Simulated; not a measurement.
**Fe2As: magnetic states**

Aim: for Fe2As, compare magnetic states.

Program: an electronic-structure code. Level of theory: DFT r2SCAN, scalar-relativistic, plane waves, PAW. These are calculated values, not measurements.

### Step 1. The starting structure

It takes space group P4/nmm (No. 129, tetragonal). Conventional cell: a = 3.627 Å, b = 3.627 Å, c = 5.973 Å, α = 90.00°, β = 90.00°, γ = 90.00°. Fe (site symmetry -4m2) has 4 As at 2.41 Å and 8 Fe at 2.56 to 2.68 Å as nearest neighbours. Fe (site symmetry 4mm) has 5 As at 2.42 to 2.59 Å and 4 Fe at 2.68 Å as nearest neighbours. Around As (site symmetry 4mm) lie 9 Fe at 2.41 to 2.59 Å.

Structure file:

```
Fe As
1.0
     3.62700    0.00000    0.00000
     0.00000    3.62700    0.00000
     0.00000    0.00000   11.94600
Fe As
8 4
Cartesian
  0.0000 0.0000 0.0000
  0.0000 0.0000 5.9730
  1.8135 1.8135 0.0000
  1.8135 1.8135 5.9730
  0.0000 1.8135 1.9711
  0.0000 1.8135 7.9441
  1.8135 0.0000 4.0019
  1.8135 0.0000 9.9749
  0.0000 1.8135 4.3902
  0.0000 1.8135 10.3632
  1.8135 0.0000 1.5828
  1.8135 0.0000 7.5558
```

The structure rests on an entry of the Crystallography Open Database; cell or positions may have been set otherwise for this series.

### Step 2. Relaxing cell and atoms: Fe2As, moments +−+−+−−+

The input, input.yaml:

```yaml
crystal:
  lattice:
    - [3.627, 0.0, 0.0]
    - [0.0, 3.627, 0.0]
    - [0.0, 0.0, 11.946]
  atoms:
    - { symbol: Fe, position: [0.0, 0.0, 0.0], spin: 2.0 }
    - { symbol: Fe, position: [0.0, 0.0, 0.5], spin: -2.0 }
    - { symbol: Fe, position: [0.5, 0.5, 0.0], spin: 2.0 }
    - { symbol: Fe, position: [0.5, 0.5, 0.5], spin: -2.0 }
    - { symbol: Fe, position: [0.0, 0.5, 0.165], spin: 2.0 }
    - { symbol: Fe, position: [0.0, 0.5, 0.665], spin: -2.0 }
    - { symbol: Fe, position: [0.5, 0.0, 0.335], spin: -2.0 }
    - { symbol: Fe, position: [0.5, 0.0, 0.835], spin: 2.0 }
    - { symbol: As, position: [0.0, 0.5, 0.3675] }
    - { symbol: As, position: [0.0, 0.5, 0.8675] }
    - { symbol: As, position: [0.5, 0.0, 0.1325] }
    - { symbol: As, position: [0.5, 0.0, 0.6325] }
magnetization:
  spin_polarized: true
scf:
  occupations: { method: gaussian, width: 0.05 }
output:
  forces: true
  stress: true
  populations: true
  write_density: true
  write_potential: true
  elf: true
  volumetric_format: npy
hamiltonian:
  xc: r2scan
relax:
  f_tol: 0.01
  cell: { stress_tol: 0.05 }
kpoints:
  mp_grid: { grid: [14, 14, 4] }
```

Started as:

```sh
$ dft run input.yaml --threads 4 --pin off --max-ram 10240MiB --backend cpu --events-out ev --progress --plain --runs-dir out
```

The program printed:

```text
Warning: RAYON_NUM_THREADS=4 ignored (pool sized by the plan → 4); use --threads N
Engine: dft, aarch64-unknown-linux-gnu
Pseudopotentials: kind: paw
Pseudopotential: Fe, paw, valence charge 16, recommended cutoff 500 eV (meta_gga), Fe.paw
Pseudopotential: As, paw, valence charge 15, recommended cutoff 500 eV (meta_gga), As.paw
Functional definition: r2SCAN
  parameter k0 = 0.174
  parameter k1 = 0.065
  parameter a1 = 4.9479
  exchange = r2scan_x(k0 = k0, k1 = k1, a1 = a1)
  correlation = r2scan_c
Crystal: 12 atoms, lattice volume = 157.151 Å³
Basis set: ecut = 500 eV, 4043 PW (Γ), exchange–correlation on 108×108×360 points (64 copies of the dense FFT grid, shifted against one another)
Bands: 123, of which v1, the nominal top of the filled ones, is band 94 counted from 1 (93 counted from 0)
Symmetry: 16 space group operations
Space group: P4/nmm (ITA 129), of the structure as read, at distance tolerance 5.4e-5 Å
Magnetic group: BNS 129.420 (UNI 1080), of the structure as read, at distance tolerance 5.4e-5 Å
k-points: 108 of 784
Non-local potential: Fe, projectors of the file, l = 0: 3, l = 1: 2, l = 2: 3, l = 3: 1
Non-local potential: As, projectors of the file, l = 0: 2, l = 1: 2, l = 2: 3, l = 3: 1
PAW form: soft (Blöchl's): semilocal exchange-correlation on the pseudo side does not see the compensation charge
PAW frozen core: Fe, regenerated for the run's functional (the file was generated under x = pbe(κ = 0.804, μ = 0.2195149727645171), c = pbe(β = 0.06672455060314922))
PAW frozen core: As, regenerated for the run's functional (the file was generated under x = pbe(κ = 0.804, μ = 0.2195149727645171), c = pbe(β = 0.06672455060314922))
PAW one-centre angular grid: Fe, 590 points (default); XC on 160 Gauss nodes
PAW one-centre angular grid: As, 590 points (default); XC on 160 Gauss nodes
Initial density: superposition of atomic densities (chi_scale 0.1, normalization cell)
Starting moments: Σ|m| = 16 μB on 8 of 12 sites
Starting magnetic order: antiferromagnet; a translation exchanges its spin sublattices: spin-degenerate at every k-point
Initial wavefunctions: pseudopotential atomic-orbital guess
Functional: x = r2scan, c = r2scan; τ floored in thin density (d = 2e-4 eV/Å³)
iter 1 solved again at ethr=2.40e-3 eV; its pass at ethr=3.10e-3 eV (dr2=4.51e0 eV) is discarded
SCF iter   1: F=—  HF=-55336.698485 eV  |F-HF|=—  |Δ(HF+E_count)|=         —  Δρ=5.03e-2 (↑5.03e-2 ↓5.03e-2)  dr2=5.65e0  dr2_τ=6.49e-2  dr2_m=2.44e0  M=0.000 μB ∫|m|=17.928 μB  β_m=0.30  ethr=2.40e-3  ⟨swp⟩=3.0  Hψ=70274  notcnv=0
Mixer restart at iter 1: flushing history
preconditioner: auto → Kerker (q_TF=auto, 2.811 Å⁻¹)  [metal: Δε(μ)=0.002 eV  Ē_g=8.084 eV  σ=0.050 eV  W_gap=0.02  n_scr=66 (ndim 8)  ℏωp=27.1 eV  f_vac=0.000  D(μ)=16.73/eV (n_scr^D=228)]
spin=Collinear: Kerker preconditioning applied to the charge; magnetization (m = ρ↑ − ρ↓) channel mixes plain (no charge-response kernel on spin).
SCF iter   2: F=—  HF=-55336.836017 eV  |F-HF|=—  |Δ(HF+E_count)|=   1.38e-1  Δρ=3.87e-2 (↑3.87e-2 ↓3.87e-2)  dr2=3.10e0  dr2_τ=5.87e-2  dr2_m=1.90e0  M=0.000 μB ∫|m|=18.558 μB  β_m=0.30  ethr=2.40e-3  ⟨swp⟩=3.0  Hψ=21468  notcnv=0  defer=2087  κ⁻¹=1.0e0(r=1)
SCF iter   3: F=—  HF=-55340.302362 eV  |F-HF|=—  |Δ(HF+E_count)|=    3.47e0  Δρ=3.38e-2 (↑3.38e-2 ↓3.38e-2)  dr2=3.03e0  dr2_τ=3.02e-2  dr2_m=1.44e0  M=0.000 μB ∫|m|=19.039 μB  β_m=0.30  ethr=1.65e-3  ⟨swp⟩=2.1  Hψ=16267  notcnv=0  defer=2102  κ⁻¹=1.9e-2(r=2)
SCF iter   4: F=—  HF=-55344.841826 eV  |F-HF|=—  |Δ(HF+E_count)|=    4.54e0  Δρ=1.06e-2 (↑1.06e-2 ↓1.06e-2)  dr2=1.43e0  dr2_τ=3.61e-3  dr2_m=6.67e-2  M=0.000 μB ∫|m|=20.759 μB  β_m=0.30  ethr=1.61e-3  ⟨swp⟩=3.0  Hψ=20582  notcnv=0  defer=2102  κ⁻¹=7.7e-3(r=3)
SCF iter   5: F=—  HF=-55344.220231 eV  |F-HF|=—  |Δ(HF+E_count)|=   6.22e-1  Δρ=5.80e-3 (↑5.80e-3 ↓5.80e-3)  dr2=2.72e-1  dr2_τ=2.18e-3  dr2_m=6.98e-3  M=0.000 μB ∫|m|=21.326 μB  β_m=0.30  ethr=7.60e-4  ⟨swp⟩=2.2  Hψ=16324  notcnv=0  defer=2146  κ⁻¹=3.2e-3(r=4)
[... 33 lines left out ...]
Spin contamination: 11.5377 ħ² per cell (⟨S²⟩ above its minimum at these occupations)
Per-site moments (μB) at R_I (Å): [(2.584273881054326, 1.0276371535480333), (-2.5842738810543264, 1.0276371535480335), (2.584273881054326, 1.0276371535480333), (-2.5842738810543255, 1.0276371535480335), (2.9321694447162243, 1.027637153548034), (-2.9321694447162243, 1.027637153548034), (-2.932169444716222, 1.0276371535480335), (2.9321694447162217, 1.0276371535480333), (-0.017048514401385245, 1.0317075932868505), (0.01704851440138405, 1.0317075932868505), (0.017048514401387063, 1.0317075932868502), (-0.017048514401388694, 1.0317075932868502)]
Free energy (F): -55345.882624 eV
Harris-Foulkes:  -55345.882624 eV  (|F-HF|=1.46e-11)
Internal energy: -55345.878159 eV  (E = F + TS)
E sigma→0 (E₀):  -55345.880392 eV
Entropy (-TS):   -0.004464 eV (-0.372 meV/atom)
Fermi energy:    16.018873 eV
--- Per-component energies (eV) ---
  E_band       = -2894.602344
  E_kinetic    = 3210.605690
  E_local      = -25459.697145  (includes V_loc(G=0)·N_el)
  E_nonlocal   = -870.050819
  E_hartree    = 11755.300190
  E_xc         = -1199.171769
  E_vxc        = -1677.054493  (∫ρ·V_xc dr)
  E_paw        = -18441.878925  (= ΣΔE_a)
  E_vpaw       = -1722.882601  (= ΣTr[D̂ρ^β])
  E_aug_tail   = 0.002102  (compensation charges beyond the density's cutoff)
  E_vtau       = 113.874229  (kinetic-family band-sum trace: ∫τ·v_τ [+ j·A + Jᵃ·Aᵃ] dr)
  E_ewald      = -24332.842054
  E_core_change = -8.145430  (= ΣΔE_core)
  E_smearing   = -0.004464  (= −TS)
  E_closure    = -0.000000  (closes the sum)
  Σ components = -55345.882624   (vs F -55345.882624, Δ=0.00e0)
--- Forces (eV/Å), atoms counted from 1 ---
  atom   1  Fe     0.00000000     0.00000000     0.00000000
  atom   2  Fe     0.00000000     0.00000000     0.00000000
  atom   3  Fe     0.00000000     0.00000000    -0.00000000
  atom   4  Fe     0.00000000     0.00000000     0.00000000
  atom   5  Fe     0.00000000     0.00000000     0.00061181
  atom   6  Fe     0.00000000     0.00000000     0.00061181
  atom   7  Fe     0.00000000     0.00000000    -0.00061181
  atom   8  Fe     0.00000000     0.00000000    -0.00061181
  atom   9  As     0.00000000     0.00000000    -0.00004191
  atom  10  As     0.00000000     0.00000000    -0.00004191
  atom  11  As     0.00000000     0.00000000     0.00004191
  atom  12  As     0.00000000     0.00000000     0.00004191
  max |Σ_I F_I| component: 2.60e-18 eV/Å
--- Stress (GPa, compression-positive) ---
        0.038641       0.000000       0.000000
        0.000000       0.038641       0.000000
        0.000000       0.000000       0.005606
  P = ⅓ Tr σ = 0.0276 GPa (0.276 kbar)
--- Band table (eV; the first three rows and the last of 216) ---
[... 4 lines left out ...]
--- Relaxed structure (8 steps of the walk, 8 accepted, 1 SCFs on fresh bases) ---
  F+E_penalty+E_count = -55345.88262369 eV   max|allowed force component| = 6.118e-4 eV/Å   (the final SCF, on the basis selected at the relaxed cell)
  cell:  # Å, volume = 167.7625 Å³
    - [3.832748703306458, -1.0355525784119022e-33, 0.0]
    - [-1.0355525784119022e-33, 3.832748703306458, 0.0]
    - [0.0, 0.0, 11.420213388537558]
  atoms:
    - { symbol: Fe, position: [2.5943195973152053e-34, 6.153493081779019e-35, 6.776641738845722e-19] }
    - { symbol: Fe, position: [2.5943195973152053e-34, 6.153493081779019e-35, 0.5] }
    - { symbol: Fe, position: [0.5000000000000001, 0.5000000000000001, 6.776641738845722e-19] }
    - { symbol: Fe, position: [0.5000000000000001, 0.5000000000000001, 0.5] }
    - { symbol: Fe, position: [-2.334006097844441e-34, 0.5000000000000001, 0.1393835208896743] }
    - { symbol: Fe, position: [-2.334006097844441e-34, 0.5000000000000001, 0.6393835208896743] }
    - { symbol: Fe, position: [0.5000000000000001, -1.1477301703093475e-35, 0.36061647911032585] }
    - { symbol: Fe, position: [0.5000000000000001, -1.1477301703093475e-35, 0.8606164791103259] }
    - { symbol: As, position: [-3.0231627528178393e-35, 0.5000000000000001, 0.35926802272442476] }
    - { symbol: As, position: [-3.0231627528178393e-35, 0.5000000000000001, 0.8592680227244247] }
    - { symbol: As, position: [0.5000000000000001, -3.180457098447589e-36, 0.14073197727557518] }
    - { symbol: As, position: [0.5000000000000001, -3.180457098447589e-36, 0.6407319772755752] }
--- Löwdin populations: 12 sites ---
  site symbol       q [e]    m [muB]
     0     Fe     15.5202     2.5953
     1     Fe     15.5202    -2.5953
     2     Fe     15.5202     2.5953
     3     Fe     15.5202    -2.5953
     4     Fe     15.4060     2.9607
     5     Fe     15.4060    -2.9607
     6     Fe     15.4060    -2.9607
     7     Fe     15.4060     2.9607
     8     As     15.6669    -0.0661
     9     As     15.6669     0.0661
    10     As     15.6669     0.0661
    11     As     15.6669    -0.0661
  spilling = 0.008657 (of n_electrons = 188.000000)
```

Wall time 26 min (4 threads of Arm Neoverse V1, shared host); peak memory 3.7 GiB.

Relaxation path:

| step | energy from step 1 (eV/cell) | largest force component (eV/Å) | pressure (GPa) | volume (Å³) |
| --- | --- | --- | --- | --- |
| 1 | 0.0000 | 1.0462 | 4.51 | 157.15 |
| 2 | -0.2229 | 0.4498 | 2.42 | 159.60 |
| 3 | -0.5109 | 0.4019 | 1.65 | 162.67 |
| 4 | -0.5788 | 0.4643 | -0.74 | 169.51 |
| 5 | -0.6453 | 0.2457 | -1.06 | 168.23 |
| 6 | -0.6653 | 0.0892 | 0.45 | 167.49 |
| 7 | -0.6677 | 0.0032 | -0.06 | 167.84 |
| 8 | -0.6678 | 0.0003 | 0.00 | 167.76 |
| 9 | -0.6797 | 0.0006 | 0.03 | 167.76 |

Step 1 is the start. Step 9 repeats the geometry before it on a plane-wave basis chosen anew for that cell, so its energy need not be comparable with the rows above.

|  | before | after | change |
| --- | --- | --- | --- |
| a (Å) | 3.627 | 3.833 | +5.7 % |
| b (Å) | 3.627 | 3.833 | +5.7 % |
| c (Å) | 11.946 | 11.420 | -4.4 % |
| volume (Å³/atom) | 13.10 | 13.98 | +6.8 % |
| shortest distance (Å) | 2.407 | 2.491 | +3.5 % |
| space group (0.01 Å) | P4/nmm | P4/nmm | same |

Forces and stress were held to the start's 16 operations: a distortion of lower symmetry was not tested.

Per atom:

```csv
atom,moment in the atom's sphere (μB),Löwdin electrons
Fe1,2.58,15.52
Fe2,-2.58,15.52
Fe3,2.58,15.52
Fe4,-2.58,15.52
Fe5,2.93,15.41
Fe6,-2.93,15.41
Fe7,-2.93,15.41
Fe8,2.93,15.41
As9,-0.02,15.67
As10,0.02,15.67
As11,0.02,15.67
As12,-0.02,15.67
```

The Löwdin counts miss 1.63 of the 188 electrons, which the atomic orbitals do not span, so they are no charges.

Density in a lattice plane of the grid's cell (edges 3.83 and 11.42 Å, at 0.000 of the third edge), which holds Fe and As.

Ten even steps from ' ' (0.04 e/Å³) to '@' (35.75 e/Å³):
```
..              
        ::      
      ::%%::    
                
                
                
      ..%%..    
        ::      
..              
@@::          ::
..              
        ::      
      ::%%::    
                
                
                
      ..%%..    
        ::      
..              
@@::          ::
```
Columns run along the first of these edges and rows up along the second, over one cell in 8 and 20 even steps from the bottom left corner. Atoms in the plane (fractional): Fe at (0.00, 0.00), Fe at (0.00, 0.50), Fe at (0.50, 0.36), Fe at (0.50, 0.86), As at (0.50, 0.14), As at (0.50, 0.64).

ELF in the same plane.

Values, 12 rows by 6 columns:
```
0.13 0.25 0.23 0.36 0.23 0.25
0.15 0.16 0.38 0.74 0.38 0.16
0.03 0.14 0.48 0.55 0.48 0.14
0.15 0.47 0.57 0.22 0.57 0.47
0.13 0.26 0.58 0.45 0.58 0.26
0.89 0.41 0.24 0.29 0.24 0.41
0.13 0.25 0.23 0.36 0.23 0.25
0.15 0.16 0.38 0.74 0.38 0.16
0.03 0.14 0.48 0.55 0.48 0.14
0.15 0.47 0.57 0.22 0.57 0.47
0.13 0.26 0.58 0.45 0.58 0.26
0.89 0.41 0.24 0.29 0.24 0.41
```
Columns run along the first of these edges and rows up along the second, over one cell in 6 and 12 even steps from the bottom left corner. Atoms in the plane (fractional): Fe at (0.00, 0.00), Fe at (0.00, 0.50), Fe at (0.50, 0.36), Fe at (0.50, 0.86), As at (0.50, 0.14), As at (0.50, 0.64).

Both are smooth fields of the valence electrons: close to the nuclei they are not physical.

Spin density (up less down) in a lattice plane of the grid's cell (edges 3.83 and 11.42 Å, at 0.000 of the third edge), which holds Fe and As.

Values in e/Å³, 12 rows by 6 columns:
```
 0.13  0.00  0.07  0.90  0.07  0.00
-0.01  0.01  0.39  4.09  0.39  0.01
 0.00  0.00 -0.01 -0.02 -0.01  0.00
 0.01  0.01  0.00  0.00  0.00  0.01
-0.13 -0.03 -0.01 -0.02 -0.01 -0.03
-6.99 -0.70  0.01  0.02  0.01 -0.70
-0.13  0.00 -0.07 -0.90 -0.07  0.00
 0.01 -0.01 -0.39 -4.09 -0.39 -0.01
 0.00  0.00  0.01  0.02  0.01  0.00
-0.01 -0.01  0.00  0.00  0.00 -0.01
 0.13  0.03  0.01  0.02  0.01  0.03
 6.99  0.70 -0.01 -0.02 -0.01  0.70
```
Columns run along the first of these edges and rows up along the second, over one cell in 6 and 12 even steps from the bottom left corner. Atoms in the plane (fractional): Fe at (0.00, 0.00), Fe at (0.00, 0.50), Fe at (0.50, 0.36), Fe at (0.50, 0.86), As at (0.50, 0.14), As at (0.50, 0.64).

Outside the cores ELF peaks at 0.77 on the As–Fe line, 1.0 Å from As; 0.62 beside As, off the lines to its neighbours, 1.0 Å from As.

(Continued in part 2 of 2.)
